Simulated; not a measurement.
# LuP: elastic constants, part 2 of 2

The task, for LuP: relax the cell, tighten the relaxation for response calculations and compute the elastic constants.

DFT PBE, scalar-relativistic, plane waves, PAW. The steps go on from the part before.

## (4) Tight relaxation for the response runs, with the smearing for a metal

Response runs need a geometry at rest under their own mesh and occupations; hence this stricter relaxation.

input.yaml reads:

```yaml
crystal:
  lattice:
    - [0.0, 2.7628522185, 2.7628522185]
    - [2.7628522185, 0.0, 2.7628522185]
    - [2.7628522185, 2.7628522185, 0.0]
  atoms:
    - { symbol: Lu, position: [0.0, 0.0, 0.0] }
    - { symbol: P, position: [0.5, 0.5, 0.5] }
basis:
  ecutwfc: 420
kpoints:
  mp_grid: { grid: [14, 14, 14] }
hamiltonian:
  xc: pbe
scf:
  occupations: { method: fermi_dirac, width: 0.15 }
output:
  forces: true
  stress: true
  eigenvalues: true
  write_density: true
  write_potential: true
  elf: true
  volumetric_format: npy
relax:
  adjacent_minimum: "off"
  f_tol: 0.001
  max_steps: 60
  cell: { stress_tol: 0.01 }
```

Launch:

```sh
> dft run input.yaml --threads 1 --pin off --max-ram 2560MiB --backend cpu --events-out ev --progress --plain --runs-dir out
```

Standard output (excerpt; [...] marks lines left out):

```text
Warning: RAYON_NUM_THREADS=1 ignored (pool sized by the plan → 1); use --threads N
band count auto-derived: 20 (N_el = 30.0; filled up to band 15; 19 by the electrons, moments and atoms)
[...]
Pseudopotentials: kind: paw
Pseudopotential: Lu, paw, valence charge 25, recommended cutoff 420 eV (normal), Lu.paw
Pseudopotential: P, paw, valence charge 5, recommended cutoff 420 eV (normal), P.paw
Functional definition: PBE
[...]
Crystal: 2 atoms, lattice volume = 42.180 Å³
Basis set: ecut = 420 eV, 869 PW (Γ), exchange–correlation on 54×54×54 points (8 copies of the dense FFT grid, shifted against one another)
Bands: 20, of which v1, the nominal top of the filled ones, is band 15 counted from 1 (14 counted from 0)
Symmetry: 48 space group operations
Space group: Fm-3m (ITA 225), of the structure as read, at distance tolerance 3.5e-5 Å
k-points: 104 of 2744
[...]
       -0.000172      -0.000000      -0.000000
       -0.000000      -0.000172      -0.000000
       -0.000000      -0.000000      -0.000172
  P = ⅓ Tr σ = -0.0002 GPa (-0.002 kbar)
--- Band table (eV; the first three rows and the last of 104) ---
  k-point 0: bands = ["-43.1403", "-13.7810", "-13.7810", "-13.7810", "1.4466", "8.0014", "8.0014", "8.0014", "8.0534", "8.1079", "8.1079", "8.1079", "13.0994", "13.0994", "13.0994", "14.1515", "14.1515", "14.1515", "14.9821", "14.9821"]
[...]
--- Relaxed structure (3 steps of the walk, 3 accepted, 1 SCFs on fresh bases) ---
  F+E_penalty+E_count = -15491.26817523 eV   max|allowed force component| = 1.841e-30 eV/Å   (the final SCF, on the basis selected at the relaxed cell)
  cell:  # Å, volume = 42.1559 Å³
    - [2.0381488131582358e-34, 2.762334329023204, 2.762334329023204]
    - [2.762334329023204, 4.693113625848361e-34, 2.762334329023204]
    - [2.762334329023204, 2.762334329023204, 5.202650829137919e-34]
  atoms:
    - { symbol: Lu, position: [2.1783760404958426e-35, -2.468826179228586e-35, -1.3070256242978587e-35] }
    - { symbol: P, position: [0.5, 0.5, 0.5] }
```

It took 68 s on 1 thread of Intel Xeon at 2.50GHz (Skylake/Cascade Lake), shared host; peak memory 0.41 GiB.

Step by step:

| step | energy from step 1 (eV/cell) | largest force component (eV/Å) | pressure (GPa) | volume (Å³) |
| --- | --- | --- | --- | --- |
| 1 | 0.0000 | 0.0000 | -0.05 | 42.18 |
| 2 | 0.0000 | 0.0000 | 0.05 | 42.13 |
| 3 | 0.0000 | 0.0000 | 0.00 | 42.16 |
| 4 | 0.0000 | 0.0000 | 0.00 | 42.16 |

Step 1 is the start. Step 4 repeats the geometry before it on a plane-wave basis chosen anew for that cell, so its energy need not be comparable with the rows above.

Lengths and angles in the start's conventional setting:

|  | before | after | change |
| --- | --- | --- | --- |
| a (Å) | 5.526 | 5.525 | 0.0 % |
| b (Å) | 5.526 | 5.525 | 0.0 % |
| c (Å) | 5.526 | 5.525 | 0.0 % |
| volume (Å³/atom) | 21.09 | 21.08 | -0.1 % |
| shortest distance (Å) | 2.763 | 2.762 | 0.0 % |
| space group (0.01 Å) | Fm-3m | Fm-3m | same |

The run keeps the 48 symmetry operations of the start, so it could not have lowered the symmetry.

Axes a, b and c in the maps are those of this run's conventional cell (a, b, c = 5.525, 5.525, 5.525 Å).

Density in a lattice plane of the grid's cell (edges 5.52 and 5.52 Å, at 0.000 of the third edge), which holds Lu and P.

Ten even steps from ' ' (0.03 e/Å³) to '@' (47.44 e/Å³):
```
**==::                                      ::==
....                                          ..
                                                
                                                
                                                
                                                
                                                
                      ......                    
                    ::==**==::                  
                    --##@@##--                  
                    ::==**==::                  
                      ......                    
                                                
                                                
                                                
                                                
                                                
....                                          ..
**==::                                      ::==
@@##--                                      --##
```
Columns run along the first of these edges and rows up along the second, over one cell in 24 and 20 even steps from the bottom left corner. Atoms in the plane (fractional): Lu at (0.00, 0.00), Lu at (0.50, 0.50), P at (0.00, 0.50), P at (0.50, 0.00).

ELF in the same plane.

Ten even steps from ' ' (0.02) to '@' (0.86):
```
@@@@@@%%==..--%%@@%%++..  ..++%%@@%%--..==%%@@@@
@@@@%%++::..--##@@@@%%**++**%%@@@@##--..::++%%@@
##**==::    --**%%@@@@@@@@@@@@@@%%**--    ::==**
::::..    ..::==**##%%%%%%%%%%##**==::..    ..::
--------::::::::::--------------::::::::::------
%%%%%%##**==::..    ..::::::..    ..::==**##%%%%
@@@@@@@@%%**--    ::==**##**==::    --**%%@@@@@@
++**%%@@@@##--..::++%%@@@@@@%%++::..--##@@@@%%**
  ..++%%@@%%--..==%%@@@@@@@@@@%%==..--%%@@%%++..
    --%%@@%%--..++%%@@@@@@@@@@%%++..--%%@@%%--  
  ..++%%@@%%--..==%%@@@@@@@@@@%%==..--%%@@%%++..
++**%%@@@@##--..::++%%@@@@@@%%++::..--##@@@@%%**
@@@@@@@@%%**--    ::==**##**==::    --**%%@@@@@@
%%%%%%##**==::..    ..::::::..    ..::==**##%%%%
--------::::::::::--------------::::::::::------
::::..    ..::==**##%%%%%%%%%%##**==::..    ..::
##**==::    --**%%@@@@@@@@@@@@@@%%**--    ::==**
@@@@%%++::..--##@@@@%%**++**%%@@@@##--..::++%%@@
@@@@@@%%==..--%%@@%%++..  ..++%%@@%%--..==%%@@@@
@@@@@@%%++..--%%@@%%--      --%%@@%%--..++%%@@@@
```
Columns run along the first of these edges and rows up along the second, over one cell in 24 and 20 even steps from the bottom left corner. Atoms in the plane (fractional): Lu at (0.00, 0.00), Lu at (0.50, 0.50), P at (0.00, 0.50), P at (0.50, 0.00).

Both are smooth fields of the valence electrons: close to the nuclei they are not physical.

The highest ELF values outside the cores: 0.84 in the shell around P, 0.9 Å from P.

## (5) Strained cells: the elastic tensor

input.yaml reads:

```yaml
crystal:
  lattice:
    - [0.0, 2.762334329, 2.762334329]
    - [2.762334329, 0.0, 2.762334329]
    - [2.762334329, 2.762334329, 0.0]
  atoms:
    - { symbol: Lu, position: [0.0, 0.0, 0.0] }
    - { symbol: P, position: [0.5, 0.5, 0.5] }
basis:
  ecutwfc: 420
kpoints:
  mp_grid: { grid: [14, 14, 14] }
hamiltonian:
  xc: pbe
scf:
  occupations: { method: fermi_dirac, width: 0.15 }
output:
  forces: true
  stress: true
  eigenvalues: true
elastic:
  mode: relaxed_ion
  amplitude: 0.005
```

Launch:

```sh
> dft run input.yaml --threads 1 --pin off --max-ram 2560MiB --backend cpu --events-out ev --progress --plain --runs-dir out
```

Standard output:

```text
Warning: RAYON_NUM_THREADS=1 ignored (pool sized by the plan → 1); use --threads N
band count auto-derived: 21 (N_el = 30.0; filled up to band 15; 19 by the electrons, moments and atoms)
[... 9 set-up lines as earlier in the session ...]
Crystal: 2 atoms, lattice volume = 42.156 Å³
Basis set: ecut = 420 eV, 869 PW (Γ), exchange–correlation on 54×54×54 points (8 copies of the dense FFT grid, shifted against one another)
Bands: 21, of which v1, the nominal top of the filled ones, is band 15 counted from 1 (14 counted from 0)
[... 2 set-up lines as earlier in the session ...]
k-points: 104 of 2744
[... 8 set-up lines as earlier in the session ...]
SCF iter   1: F=—  HF=-15491.269501 eV  |F-HF|=—  |Δ(HF+E_count)|=         —  Δρ=6.24e-4  dr2=9.93e-5  ethr=1.77e-3  ⟨swp⟩=5.8  Hψ=12405  notcnv=0
preconditioner: auto → Kerker (q_TF=auto, 2.578 Å⁻¹)  [metal: Δε(μ)=0.098 eV  Ē_g=13.919 eV  σ=0.150 eV  W_gap=0.16  n_scr=14 (ndim 8)  ℏωp=30.3 eV  f_vac=0.000  D(μ)=0.24/eV (n_scr^D=0)]
SCF iter   2: F=—  HF=-15491.268166 eV  |F-HF|=—  |Δ(HF+E_count)|=   1.33e-3  Δρ=4.25e-4  dr2=4.99e-5  ethr=3.31e-7  ⟨swp⟩=4.2  Hψ=7462  notcnv=0
SCF iter   3: F=—  HF=-15491.268175 eV  |F-HF|=—  |Δ(HF+E_count)|=   8.38e-6  Δρ=2.82e-4  dr2=2.05e-5  ethr=1.66e-7  ⟨swp⟩=3.0  Hψ=4580  notcnv=0
SCF iter   4: F=—  HF=-15491.268176 eV  |F-HF|=—  |Δ(HF+E_count)|=   9.75e-7  Δρ=6.67e-5  dr2=1.14e-6  ethr=6.84e-8  ⟨swp⟩=2.0  Hψ=3372  notcnv=0
SCF iter   5: F=—  HF=-15491.268175 eV  |F-HF|=—  |Δ(HF+E_count)|=   7.08e-7  Δρ=2.93e-5  dr2=3.61e-7  ethr=3.80e-9  ⟨swp⟩=2.7  Hψ=4351  notcnv=0
SCF iter   6: F=—  HF=-15491.268175 eV  |F-HF|=—  |Δ(HF+E_count)|=   1.74e-7  Δρ=1.14e-5  dr2=2.94e-8  ethr=1.20e-9  ⟨swp⟩=2.0  Hψ=3377  notcnv=0
SCF iter   7: F=—  HF=-15491.268175 eV  |F-HF|=—  |Δ(HF+E_count)|=   1.13e-8  Δρ=3.62e-6  dr2=2.07e-9  ethr=9.81e-11  ⟨swp⟩=2.5  Hψ=4051  notcnv=0
SCF iter   8: F=—  HF=-15491.268175 eV  |F-HF|=—  |Δ(HF+E_count)|=  4.62e-10  Δρ=5.64e-7  dr2=8.44e-11  ethr=6.89e-12  ⟨swp⟩=2.3  Hψ=3972  notcnv=0
SCF iter   9: F=—  HF=-15491.268175 eV  |F-HF|=—  |Δ(HF+E_count)|=  1.27e-11  Δρ=1.69e-7  dr2=3.69e-12  ethr=2.81e-13 (applied; sched 1.00e-12)  ⟨swp⟩=2.3  Hψ=3751  notcnv=0  defer=2
SCF iter  10: F=-15491.268175 eV  HF=-15491.268175 eV  |F-HF|=7.28e-12  |Δ(HF+E_count)|=  1.82e-12  Δρ=2.15e-8  dr2=6.82e-14  ethr=1.00e-12  ⟨swp⟩=6.9  Hψ=13897  notcnv=0
SCF 1 converged in 10 iterations: F = -15491.268175 eV  dr2 = 6.82e-14
Crystal: 2 atoms, lattice volume = 41.734 Å³
Basis set: ecut = 420 eV, 853 PW (Γ), exchange–correlation on 54×54×54 points (8 copies of the dense FFT grid, shifted against one another)
Symmetry: 16 space group operations
k-points: 244 of 2744
[... 2 set-up lines as earlier in the session ...]
[... 2 lines left out ...]
preconditioner: auto → Kerker (q_TF=auto, 2.582 Å⁻¹)  [metal: Δε(μ)=0.064 eV  Ē_g=13.935 eV  σ=0.150 eV  W_gap=0.11  n_scr=14 (ndim 8)  ℏωp=30.4 eV  f_vac=0.000  D(μ)=0.24/eV (n_scr^D=0)]
[... 10 lines left out ...]
SCF 2 converged in 11 iterations: F = -15491.265259 eV  dr2 = 4.88e-14
Crystal: 2 atoms, lattice volume = 42.577 Å³
[... 2 lines left out ...]
preconditioner: auto → Kerker (q_TF=auto, 2.574 Å⁻¹)  [metal: Δε(μ)=0.099 eV  Ē_g=13.893 eV  σ=0.150 eV  W_gap=0.16  n_scr=14 (ndim 8)  ℏωp=30.1 eV  f_vac=0.000  D(μ)=0.23/eV (n_scr^D=0)]
[... 8 lines left out ...]
SCF 3 converged in 9 iterations: F = -15491.265482 eV  dr2 = 3.82e-14
Crystal: 2 atoms, lattice volume = 42.367 Å³
[... 1 line left out ...]
preconditioner: auto → Kerker (q_TF=auto, 2.576 Å⁻¹)  [metal: Δε(μ)=0.105 eV  Ē_g=13.905 eV  σ=0.150 eV  W_gap=0.17  n_scr=14 (ndim 8)  ℏωp=30.2 eV  f_vac=0.000  D(μ)=0.24/eV (n_scr^D=0)]
[... 4 lines left out ...]
SCF 4 converged in 5 iterations: F = -15491.267490 eV  dr2 = 4.84e-14
Crystal: 2 atoms, lattice volume = 41.945 Å³
[... 1 line left out ...]
preconditioner: auto → Kerker (q_TF=auto, 2.580 Å⁻¹)  [metal: Δε(μ)=0.076 eV  Ē_g=13.927 eV  σ=0.150 eV  W_gap=0.13  n_scr=14 (ndim 8)  ℏωp=30.3 eV  f_vac=0.000  D(μ)=0.24/eV (n_scr^D=0)]
[... 4 lines left out ...]
SCF 5 converged in 5 iterations: F = -15491.267462 eV  dr2 = 2.81e-14
Crystal: 2 atoms, lattice volume = 42.155 Å³
Symmetry: 8 space group operations
k-points: 428 of 2744
[... 2 lines left out ...]
preconditioner: auto → Kerker (q_TF=auto, 2.578 Å⁻¹)  [metal: Δε(μ)=0.054 eV  Ē_g=13.916 eV  σ=0.150 eV  W_gap=0.09  n_scr=14 (ndim 8)  ℏωp=30.3 eV  f_vac=0.000  D(μ)=0.24/eV (n_scr^D=0)]
[... 9 lines left out ...]
SCF 6 converged in 10 iterations: F = -15491.267501 eV  dr2 = 6.91e-15
[... 9 lines left out ...]
SCF 7 converged in 8 iterations: F = -15491.267501 eV  dr2 = 1.70e-14
SCF iter   1: F=—  HF=-15491.268007 eV  |F-HF|=—  |Δ(HF+E_count)|=         —  Δρ=1.28e-5  dr2=1.43e-9  ethr=1.00e-12  ⟨swp⟩=12.8  Hψ=81798  notcnv=0  defer=52
preconditioner: auto → Kerker (q_TF=auto, 2.578 Å⁻¹)  [metal: Δε(μ)=0.074 eV  Ē_g=13.916 eV  σ=0.150 eV  W_gap=0.12  n_scr=14 (ndim 8)  ℏωp=30.3 eV  f_vac=0.000  D(μ)=0.24/eV (n_scr^D=0)]
SCF iter   2: F=—  HF=-15491.268008 eV  |F-HF|=—  |Δ(HF+E_count)|=   3.34e-7  Δρ=6.50e-6  dr2=3.70e-10  ethr=1.00e-12  ⟨swp⟩=2.4  Hψ=18099  notcnv=0  defer=53
SCF iter   3: F=—  HF=-15491.268008 eV  |F-HF|=—  |Δ(HF+E_count)|=   1.16e-7  Δρ=1.85e-7  dr2=8.27e-12  ethr=1.00e-12  ⟨swp⟩=2.3  Hψ=14809  notcnv=0  defer=53
SCF iter   4: F=—  HF=-15491.268008 eV  |F-HF|=—  |Δ(HF+E_count)|=  1.09e-11  Δρ=3.35e-8  dr2=2.35e-13  ethr=2.76e-14 (applied; sched 1.00e-12)  ⟨swp⟩=3.1  Hψ=19832  notcnv=0  defer=85
SCF iter   5: F=-15491.268008 eV  HF=-15491.268008 eV  |F-HF|=5.46e-12  |Δ(HF+E_count)|=  3.64e-12  Δρ=1.25e-8  dr2=6.79e-14  ethr=1.00e-12  ⟨swp⟩=6.2  Hψ=42786  notcnv=0
SCF 8 converged in 5 iterations: F = -15491.268008 eV  dr2 = 6.79e-14
SCF iter   1: F=—  HF=-15491.268007 eV  |F-HF|=—  |Δ(HF+E_count)|=         —  Δρ=1.28e-5  dr2=1.43e-9  ethr=1.00e-12  ⟨swp⟩=13.5  Hψ=87311  notcnv=0  defer=37
SCF iter   2: F=—  HF=-15491.268008 eV  |F-HF|=—  |Δ(HF+E_count)|=   3.34e-7  Δρ=6.50e-6  dr2=3.70e-10  ethr=1.00e-12  ⟨swp⟩=2.5  Hψ=17990  notcnv=0  defer=36
SCF iter   3: F=—  HF=-15491.268008 eV  |F-HF|=—  |Δ(HF+E_count)|=   1.16e-7  Δρ=1.74e-7  dr2=7.34e-12  ethr=1.00e-12  ⟨swp⟩=2.3  Hψ=14786  notcnv=0  defer=36
SCF iter   4: F=—  HF=-15491.268008 eV  |F-HF|=—  |Δ(HF+E_count)|=    0.00e0  Δρ=3.31e-8  dr2=2.35e-13  ethr=2.45e-14 (applied; sched 1.00e-12)  ⟨swp⟩=3.1  Hψ=20485  notcnv=0  defer=84
SCF iter   5: F=-15491.268008 eV  HF=-15491.268008 eV  |F-HF|=3.64e-12  |Δ(HF+E_count)|=  3.64e-12  Δρ=1.25e-8  dr2=6.73e-14  ethr=1.00e-12  ⟨swp⟩=6.2  Hψ=42604  notcnv=0
SCF 9 converged in 5 iterations: F = -15491.268008 eV  dr2 = 6.73e-14
SCF converged after 10 iterations
Free energy (F): -15491.268175 eV
Harris-Foulkes:  -15491.268175 eV  (|F-HF|=7.28e-12)
Internal energy: -15491.249658 eV  (E = F + TS)
E sigma→0 (E₀):  -15491.258916 eV
Entropy (-TS):   -0.018517 eV (-9.259 meV/atom)
Fermi energy:    12.546170 eV
--- Per-component energies (eV) ---
  E_band       = 10.543312
  E_kinetic    = 490.767491
  E_local      = -7141.456499  (includes V_loc(G=0)·N_el)
  E_nonlocal   = 608.870183
  E_hartree    = 3013.681816
  E_xc         = -281.565452
  E_vxc        = -321.539860  (∫ρ·V_xc dr)
  E_paw        = -7942.723410  (= ΣΔE_a)
  E_vpaw       = 346.538344  (= ΣTr[D̂ρ^β])
  E_aug_tail   = 0.000039  (compensation charges beyond the density's cutoff)
  E_ewald      = -4238.823827
  E_smearing   = -0.018517  (= −TS)
  E_closure    = -0.000000  (closes the sum)
  Σ components = -15491.268175   (vs F -15491.268175, Δ=0.00e0)
--- Forces (eV/Å), atoms counted from 1 ---
  atom   1  Lu    -0.00000000    -0.00000000     0.00000000
  atom   2  P      0.00000000    -0.00000000     0.00000000
  max |Σ_I F_I| component: 4.13e-30 eV/Å
--- Stress (GPa, compression-positive) ---
       -0.000171       0.000000      -0.000000
       -0.000000      -0.000171       0.000000
       -0.000000       0.000000      -0.000171
  P = ⅓ Tr σ = -0.0002 GPa (-0.002 kbar)
--- Band table (eV; the first three rows and the last of 104) ---
  k-point 0: bands = ["-43.1403", "-13.7810", "-13.7810", "-13.7810", "1.4466", "8.0014", "8.0014", "8.0014", "8.0534", "8.1079", "8.1079", "8.1079", "13.0994", "13.0994", "13.0994", "14.1515", "14.1515", "14.1515", "14.9821", "14.9821", "16.8618"]
  k-point 1: bands = ["-43.1400", "-13.7903", "-13.7820", "-13.7820", "1.5186", "7.9987", "8.0046", "8.0046", "8.0546", "8.1058", "8.1058", "8.1080", "12.5014", "12.7390", "12.7390", "14.2999", "14.2999", "14.4077", "15.3867", "15.3867", "17.2304"]
  k-point 2: bands = ["-43.1392", "-13.8161", "-13.7848", "-13.7848", "1.7286", "7.9906", "8.0138", "8.0138", "8.0579", "8.0998", "8.0998", "8.1083", "11.4625", "12.1206", "12.1206", "14.5981", "14.5981", "14.6468", "16.2775", "16.2775", "18.1186"]
  k-point 103: bands = ["-43.1331", "-13.8996", "-13.8791", "-13.8479", "3.2215", "8.0221", "8.0515", "8.0637", "8.0833", "8.0846", "8.0931", "8.1051", "9.7122", "9.9727", "10.0221", "15.1361", "16.1311", "16.3729", "18.2843", "18.3498", "21.4933"]
--- Elastic constants: 2 strain directions × 4 members + reference (group order 48) ---
  dense FFT box of the reference and of every strained cell: 27×27×27
  strains applied: 11, 23; error gains: componentwise 1.00 (the most a stress slope's error grows in a printed constant), spectral 1.73 (1 for all six strains in a standard setting)
  C = ∂σ_k/∂η_j (tension-positive GPa; Voigt order 11 22 33 23 13 12):
       213.106     25.573     25.573     -0.000     -0.000      0.000
        25.573    213.106     25.573      0.000     -0.000      0.000
        25.573     25.573    213.106      0.000     -0.000      0.000
        -0.000      0.000      0.000     51.297      0.000     -0.000
        -0.000      0.000     -0.000     -0.000     51.297      0.000
         0.000     -0.000      0.000     -0.000     -0.000     51.297
  reference stress σ⁰ (GPa):      0.000      0.000      0.000     -0.000      0.000      0.000
  C* (energy form; C + prestress term) asymmetry max|C*_kj − C*_jk| = 1.421e-14 GPa — a small one proves nothing (zero by symmetry where the batch's group is 432, −43m or m−3m); a large one is finite-difference/SCF noise where every solve meets its electron count
  moduli (Voigt/Reuss/Hill, GPa): K = 88.08/88.08/88.08   G = 68.28/62.65/65.47   E = 157.40   ν = 0.202
  mechanically stable: yes (min eigenvalue of sym C = 51.30 GPa)
  strain η (Voigt 11):  stress-route row diagonal C_11 = 213.11 GPa, energy-path curvature d²(F+E_count+ΔE)/dδ²/Ω₀ = 213.11 GPa
    cells at ±δ against ±2δ: C11 213.20 and 213.48 GPa, apart by 0.13 % of the column's largest entry
         δ    σ_11 (GPa)             F (eV)   n_scf  n_hpsi   n_pw
    -1.000e-2      -2.2606      -15491.2652593      11  161627    853   relax 0 steps, max|allowed force component| 2.29e-29 eV/Å
    -5.000e-3      -1.0973      -15491.2674618       5  121260    869   relax 0 steps, max|allowed force component| 9.56e-30 eV/Å
     5.000e-3       1.0347      -15491.2674901       5  108261    869   relax 0 steps, max|allowed force component| 2.09e-29 eV/Å
     1.000e-2       2.0091      -15491.2654815       9  127129    869   relax 0 steps, max|allowed force component| 9.86e-32 eV/Å
  strain η (Voigt 23):  stress-route row diagonal C_44 = 51.30 GPa, energy-path curvature d²(F+E_count+ΔE)/dδ²/Ω₀ = 51.30 GPa
    cells at ±δ against ±2δ: C44 51.30 and 51.29 GPa, apart by 0.01 % of the column's largest entry
         δ    σ_23 (GPa)             F (eV)   n_scf  n_hpsi   n_pw
    -1.000e-2      -0.5129      -15491.2675012      10  279067    869   relax 0 steps, max|allowed force component| 8.38e-30 eV/Å
    -5.000e-3      -0.2565      -15491.2680079       5  191938    869   relax 0 steps, max|allowed force component| 2.58e-29 eV/Å
     5.000e-3       0.2565      -15491.2680079       5  186098    869   relax 0 steps, max|allowed force component| 6.71e-30 eV/Å
     1.000e-2       0.5129      -15491.2675012       8  211551    869   relax 0 steps, max|allowed force component| 1.28e-29 eV/Å
```

Wall time 6.6 min (1 thread of Intel Xeon at 2.50GHz (Skylake/Cascade Lake), shared host); peak memory 0.61 GiB.

What follows for a polycrystal (Hill averages; density 8.112 g/cm³):

| quantity | value |
| --- | --- |
| bulk modulus B | 88.1 GPa |
| shear modulus G | 65.5 GPa |
| B/G | 1.35 |
| universal anisotropy index | 0.45 |
| sound speeds v_l, v_t | 4650, 2841 m/s |
| Debye temperature Θ | 338 K |

Young's modulus by Cartesian direction:

```
direction  E (GPa)
(1, 0, 0)      208
(0, 1, 0)      208
(0, 0, 1)      208
(1, 1, 0)      142
(1, 0, 1)      142
(0, 1, 1)      142
(1, 1, 1)      129
```

## (6) Outcome

What follows sums up all 2 parts.

| quantity | value |
| --- | --- |
| relaxed cell (conventional) | a = 5.525 Å, b = 5.525 Å, c = 5.525 Å, α = 90.00°, β = 90.00°, γ = 90.00° |
| space group (0.01 Å) | Fm-3m (No. 225) |
| volume | 21.08 Å³/atom |
| C11, C12, C44 (relaxed-ion) | 213, 26, 51 GPa |
| B, G, E (Hill) (relaxed-ion) | 88, 65, 157 GPa |
| Poisson ratio (relaxed-ion) | 0.20 |
| Debye temperature | 338 K |

**Reading.** Relaxation left the volume within 0.5 % of the start. The tensor is positive definite (least eigenvalue 51 GPa), so the crystal resists every homogeneous strain. By Pugh's rule of thumb B/G = 1.35 (under 1.75) points to a brittle solid; Young's modulus ranges from about 129 to 208 GPa with direction. The runs treat Lu without spin-orbit coupling. In a metal such response values depend on mesh and smearing, which were not converged here.
